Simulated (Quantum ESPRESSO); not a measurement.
# In3Ge (P1) in Quantum ESPRESSO: single point with PW86PBE+D2

Aim: the single point of In3Ge with PW86PBE+D2.

All numbers are computed with Quantum ESPRESSO 7.5; they aren't measurements. Logs are shortened: lines on timing, memory, paths and dates and some standing lists are left out, and cuts for length are marked.

### Step 1. The crystal as given

The typed cell holds 4 atoms: a = 5.245 Å, b = 5.245 Å, c = 5.245 Å, α = 60.00°, β = 60.00°, γ = 60.00°.

The cell comes from a database or a generator and needn't be the stable form of this composition.

### Step 2. Single point, PW86PBE+D2

File pw.in:

```
&CONTROL
  calculation = 'scf'
  prefix = 'pwscf'
  outdir = './tmp'
  pseudo_dir = './pseudo'
  tprnfor = .true.
  tstress = .true.
  disk_io = 'nowf'
/
&SYSTEM
  ibrav = 0
  nat = 4
  ntyp = 2
  ecutwfc = 45
  ecutrho = 360
  nbnd = 36
  input_dft = 'pw86pbe'
  occupations = 'smearing'
  smearing = 'mp'
  degauss = 0.00999582
  vdw_corr = 'grimme-d2'
/
&ELECTRONS
  conv_thr = 8d-10
  electron_maxstep = 120
  mixing_beta = 0.5
/
ATOMIC_SPECIES
In   114.8180 in_lda_v1.4.uspp.F.UPF
Ge    72.6300 ge_lda_v1.4.uspp.F.UPF
CELL_PARAMETERS angstrom
   0.0000000000    3.7090680000    3.7090680000
   3.7090680000    0.0000000000    3.7090680000
   3.7090680000    3.7090680000    0.0000000000
ATOMIC_POSITIONS crystal
In     0.1663842200    0.2133070800    0.3013573900
In     0.8294216800    0.8366695100    0.5896920000
In     0.5235483100    0.3824835400    0.6610278000
Ge     0.9806457900    0.0675398700    0.9479228100
K_POINTS automatic
6 6 6 0 0 0
```

Potentials or basis: GBRV 1.5 LDA.

Started as:

```
$ OMP_NUM_THREADS=1 pw.x -in pw.in > pw.out
```

pw.out:

```text
This program is part of the open-source Quantum ESPRESSO suite
     for quantum simulation of materials; please cite
         "P. Giannozzi et al., J. Phys.:Condens. Matter 21 395502 (2009);
         "P. Giannozzi et al., J. Phys.:Condens. Matter 29 465901 (2017);
         "P. Giannozzi et al., J. Chem. Phys. 152 154105 (2020);
     in publications or presentations arising from this work. More details at

     IMPORTANT: XC functional enforced from input :
     Exchange-correlation= PW86PBE
                           (   1   4  21   4   0   0   0)
     Any further DFT definition will be discarded
     Please, verify this is what you really want

     G-vector sticks info
     --------------------
     sticks:   dense  smooth     PW     G-vecs:    dense   smooth      PW
     Sum        2419    1213    361                79231    27941    4477

     Using Slab Decomposition

     bravais-lattice index     =            0
     lattice parameter (alat)  =       9.9124  a.u.
     unit-cell volume          =     688.6856 (a.u.)^3
     number of atoms/cell      =            4
     number of atomic types    =            2
     number of electrons       =        53.00
     number of Kohn-Sham states=           36
     kinetic-energy cutoff     =      45.0000  Ry
     charge density cutoff     =     360.0000  Ry
     scf convergence threshold =      8.0E-10
     mixing beta               =       0.5000
     number of iterations used =            8  plain     mixing
     Exchange-correlation= PW86PBE
                           (   1   4  21   4   0   0   0)

     celldm(1)=   9.912396  celldm(2)=   0.000000  celldm(3)=   0.000000
     celldm(4)=   0.000000  celldm(5)=   0.000000  celldm(6)=   0.000000

     crystal axes: (cart. coord. in units of alat)
               a(1) = (   0.000000   0.707107   0.707107 )
               a(2) = (   0.707107   0.000000   0.707107 )
               a(3) = (   0.707107   0.707107   0.000000 )

     reciprocal axes: (cart. coord. in units 2 pi/alat)
               b(1) = ( -0.707107  0.707107  0.707107 )
               b(2) = (  0.707107 -0.707107  0.707107 )
               b(3) = (  0.707107  0.707107 -0.707107 )

     PseudoPot. # 1 for In read from file:
     in_lda_v1.4.uspp.F.UPF
     Pseudo is Ultrasoft + core correction, Zval = 13.0
     Generated by new atomic code, or converted to UPF format
     Using radial grid of  889 points,  6 beta functions with:
                l(1) =   0
                l(2) =   0
                l(3) =   1
                l(4) =   1
                l(5) =   2
                l(6) =   2
     Q(r) pseudized with  6 coefficients,  rinner =    1.400   1.400   1.400
                                                       1.400   1.400

     PseudoPot. # 2 for Ge read from file:
     ge_lda_v1.4.uspp.F.UPF
     Pseudo is Ultrasoft + core correction, Zval = 14.0
     Generated by new atomic code, or converted to UPF format
     Using radial grid of  873 points,  6 beta functions with:
                l(1) =   0
                l(2) =   0
                l(3) =   1
                l(4) =   1
                l(5) =   2
                l(6) =   2
     Q(r) pseudized with  8 coefficients,  rinner =    1.400   1.400   1.400
                                                       1.400   1.400

     atomic species   valence    mass     pseudopotential
     In               13.00   114.81800     In( 1.00)
     Ge               14.00    72.63000     Ge( 1.00)

     No symmetry found

   Cartesian axes

     site n.     atom                  positions (alat units)
         1        In     tau(   1) = (   0.3639227   0.3307433   0.2684823  )
         2        In     tau(   2) = (   1.0085899   1.0034649   1.1781044  )
         3        In     tau(   3) = (   0.7378739   0.8376218   0.6406613  )
         4        Ge     tau(   4) = (   0.7180405   1.3637039   0.7411792  )

     -------------------------------------------------
     Parameters for Dispersion (Grimme-D2) Correction:
     -------------------------------------------------
       atom      VdW radius       C_6

        In         3.160       1294.678
        Ge         3.264        593.221

     number of k points=   112  Methfessel-Paxton smearing, width (Ry)=  0.0100

     Number of k-points >= 100: set verbosity='high' to print them.

     Dense  grid:    79231 G-vectors     FFT dimensions: (  60,  60,  60)

     Smooth grid:    27941 G-vectors     FFT dimensions: (  45,  45,  45)

     Initial potential from superposition of free atoms

     starting charge      48.4993, renormalised to      53.0000
     Starting wfcs are   36 randomized atomic wfcs

     Self-consistent Calculation

     iteration #  1     ecut=    45.00 Ry     beta= 0.50
     Davidson diagonalization with overlap
     ethr =  1.00E-02,  avg # of iterations =  5.3

     total energy              =    -611.74029116 Ry
     estimated scf accuracy    <       9.84353455 Ry

     iteration #  2     ecut=    45.00 Ry     beta= 0.50
     Davidson diagonalization with overlap
     ethr =  1.00E-02,  avg # of iterations =  2.0

     total energy              =    -614.87925068 Ry
     estimated scf accuracy    <       0.46968164 Ry

     iteration #  3     ecut=    45.00 Ry     beta= 0.50
     Davidson diagonalization with overlap
     ethr =  8.86E-04,  avg # of iterations =  2.0

     total energy              =    -614.95759137 Ry
     estimated scf accuracy    <       0.03718678 Ry

     iteration #  4     ecut=    45.00 Ry     beta= 0.50
     Davidson diagonalization with overlap
     ethr =  7.02E-05,  avg # of iterations =  4.5

     total energy              =    -614.95968420 Ry
     estimated scf accuracy    <       0.00574130 Ry

     iteration #  5     ecut=    45.00 Ry     beta= 0.50
     Davidson diagonalization with overlap
     ethr =  1.08E-05,  avg # of iterations =  3.3

     total energy              =    -614.96042527 Ry
     estimated scf accuracy    <       0.00039807 Ry

     iteration #  6     ecut=    45.00 Ry     beta= 0.50
     Davidson diagonalization with overlap
     ethr =  7.51E-07,  avg # of iterations =  3.5

     total energy              =    -614.96042857 Ry
     estimated scf accuracy    <       0.00007107 Ry

     iteration #  7     ecut=    45.00 Ry     beta= 0.50
     Davidson diagonalization with overlap
     ethr =  1.34E-07,  avg # of iterations =  2.0

     total energy              =    -614.96044942 Ry
     estimated scf accuracy    <       0.00000324 Ry

     iteration #  8     ecut=    45.00 Ry     beta= 0.50
     Davidson diagonalization with overlap
     ethr =  6.11E-09,  avg # of iterations =  3.4

     total energy              =    -614.96044959 Ry
     estimated scf accuracy    <       0.00000091 Ry

     iteration #  9     ecut=    45.00 Ry     beta= 0.50
     Davidson diagonalization with overlap
     ethr =  1.71E-09,  avg # of iterations =  2.0

     total energy              =    -614.96044983 Ry
     estimated scf accuracy    <       0.00000002 Ry

     iteration # 10     ecut=    45.00 Ry     beta= 0.50
     Davidson diagonalization with overlap
     ethr =  3.61E-11,  avg # of iterations =  3.2

     total energy              =    -614.96044984 Ry
     estimated scf accuracy    <          1.4E-09 Ry

     iteration # 11     ecut=    45.00 Ry     beta= 0.50
     Davidson diagonalization with overlap
     ethr =  2.68E-12,  avg # of iterations =  2.9

     End of self-consistent calculation

     Number of k-points >= 100: set verbosity='high' to print the bands.

     the Fermi energy is     9.8583 ev

!    total energy              =    -614.96044984 Ry
     estimated scf accuracy    <          2.4E-10 Ry
     smearing contrib. (-TS)   =       0.00011775 Ry
     internal energy E=F+TS    =    -614.96056760 Ry

     The total energy is F=E-TS. E is the sum of the following terms:
     one-electron contribution =    -280.83497794 Ry
     hartree contribution      =     185.84238057 Ry
     xc contribution           =    -171.67169290 Ry
     ewald contribution        =    -348.13085801 Ry
     Dispersion Correction     =      -0.16541932 Ry

     convergence has been achieved in  11 iterations

     Forces acting on atoms (cartesian axes, Ry/au):

     atom    1 type  1   force =    -0.00841281    0.03103778    0.10389077
     atom    2 type  1   force =    -0.07366162    0.03219250   -0.12521627
     atom    3 type  1   force =     0.09111698   -0.08642149    0.02132301
     atom    4 type  2   force =    -0.00904255    0.02319120    0.00000249

     Total force =     0.225420     Total SCF correction =     0.000052

     Computing stress (Cartesian axis) and pressure

          total   stress  (Ry/bohr**3)                   (kbar)     P=       85.43
   0.00071136  -0.00000682  -0.00001689          104.65       -1.00       -2.48
  -0.00000682   0.00020965   0.00001233           -1.00       30.84        1.81
  -0.00001689   0.00001233   0.00082129           -2.48        1.81      120.82

=------------------------------------------------------------------------------=
   JOB DONE.
=------------------------------------------------------------------------------=
```

Wall time 3.9 min (1 thread of Intel Xeon Platinum 8488C (Sapphire Rapids), shared host); peak memory 0.53 GiB.

What came out:

```
Free energy            : -8366.9632 eV
Pressure               : 8.5 GPa
Largest force          : 3.826 eV/Å
Band gap on the k mesh : none (metal or under the smearing width)
```

Forces on the atoms (eV/Å):
```
In  -0.216  0.798  2.671
In  -1.894  0.828 -3.219
In   2.343 -2.222  0.548
Ge  -0.232  0.596  0.000
```

Levels at points of the mesh, in eV from the Fermi level:
```csv
k point,band 24,band 25,band 26,band 27,band 28,band 29
"(0.00, 0.00, 0.00)",-2.14,-1.74,-1.14,-0.89,-0.44,0.48
"(0.00, 0.00, -0.50)",-2.62,-1.66,-1.35,-0.71,0.67,1.47
"(0.00, -0.50, -0.50)",-4.21,-3.32,-2.41,2.57,3.03,3.23
"(0.50, 0.50, 0.50)",-3.16,-2.15,-1.18,-0.67,0.98,2.04
"(-0.50, 0.00, 0.00)",-3.30,-2.06,-1.85,-0.39,0.45,2.24
"(0.00, -0.50, 0.00)",-3.11,-2.26,-1.64,-1.32,0.31,2.23
"(-0.50, 0.00, -0.50)",-3.86,-3.38,-2.65,2.26,2.57,3.14
"(-0.50, -0.50, 0.00)",-5.00,-3.24,-2.47,2.70,2.86,3.24
```

Caveat: D2 keeps the scale fitted for PBE; the potentials were made for another functional, which shifts forces and pressure; pairwise dispersion overbinds metals, which lowers pressure and volume.
